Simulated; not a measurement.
Crystal: CrN.

```xyz
2
Lattice="0.0000 2.1999 2.1999 2.1999 0.0000 2.1999 2.1999 2.1999 0.0000" Properties=species:S:1:pos:R:3 pbc="T T T"
Cr    3.2998    3.2998    3.2998
N     0.0000    0.0000    0.0000
```

The cell comes from a database or a generator and needn't be the stable form of this composition.

```yaml
Program: an electronic-structure code
Task: relaxation of cell and atoms
Functional: PBEsol
Potentials_or_basis: built-in PAW
Cutoff: "420 eV (not typed: the program's choice for these potentials)"
k_mesh: 10 × 10 × 10
Occupations: fermi-dirac, width 0.05 eV
Spin: collinear spin, ferromagnetic start
Starting_moments: "[3.0, 0.0] μB"
Hubbard_terms: Cr d U = 8 eV
```

At the start: volume 10.65 Å³/atom.

How do energy, volume and symmetry change on relaxing?

It ends after 10 steps and the volume is 12.66 Å³/atom (+18.9 %); space group F-43m (No. 216, to 0.05 Å); moment 3.00 μB per cell.

The path:
```csv
step,energy change (eV),largest force (eV/Å),volume (Å³)
1,0.0000,0.0000,21.29
2,-0.2437,0.0000,23.10
3,-0.3101,0.0000,24.59
4,-0.3122,0.0000,24.95
5,-0.3121,0.0000,25.00
6,-0.3392,0.0000,25.00
7,-0.3400,0.0000,25.29
8,-0.3399,0.0000,25.32
9,-0.3409,0.0000,25.32
10,-0.3409,0.0000,25.32
```

Final structure:
```
Cr N
1.0
     0.00000    2.33080    2.33080
     2.33080    0.00000    2.33080
     2.33080    2.33080    0.00000
Cr N
1 1
Direct
  0.75000 0.75000 0.75000
  0.00000 0.00000 0.00000
```

Caveat: the magnetic or orbital state may not be the lowest; the volume moved by over 15 %; the plane-wave basis is chosen anew once the cell has moved, so the energies of steps on either side of that aren't comparable; the pressure holds a Pulay correction of +0.4 GPa for the finite cutoff; a cell with one magnetic atom can't hold antiferromagnetic order, which such compounds often take; the PAW data sets come from PBE, with cores solved anew for the run's functional, which leaves a small shift of forces and pressure.

The PBEsol+U cell relaxation behind this (2 atoms in its input) took 38 s of wall time on 2 threads of Intel Xeon Platinum 8375C (Ice Lake), with a peak memory of 0.62 GiB. Launch command: `dft run input.yaml --threads 2 --pin off --max-ram 5632MiB --backend cpu --events-out ev --progress --plain --runs-dir out`. The host was shared, and the program was a development build.
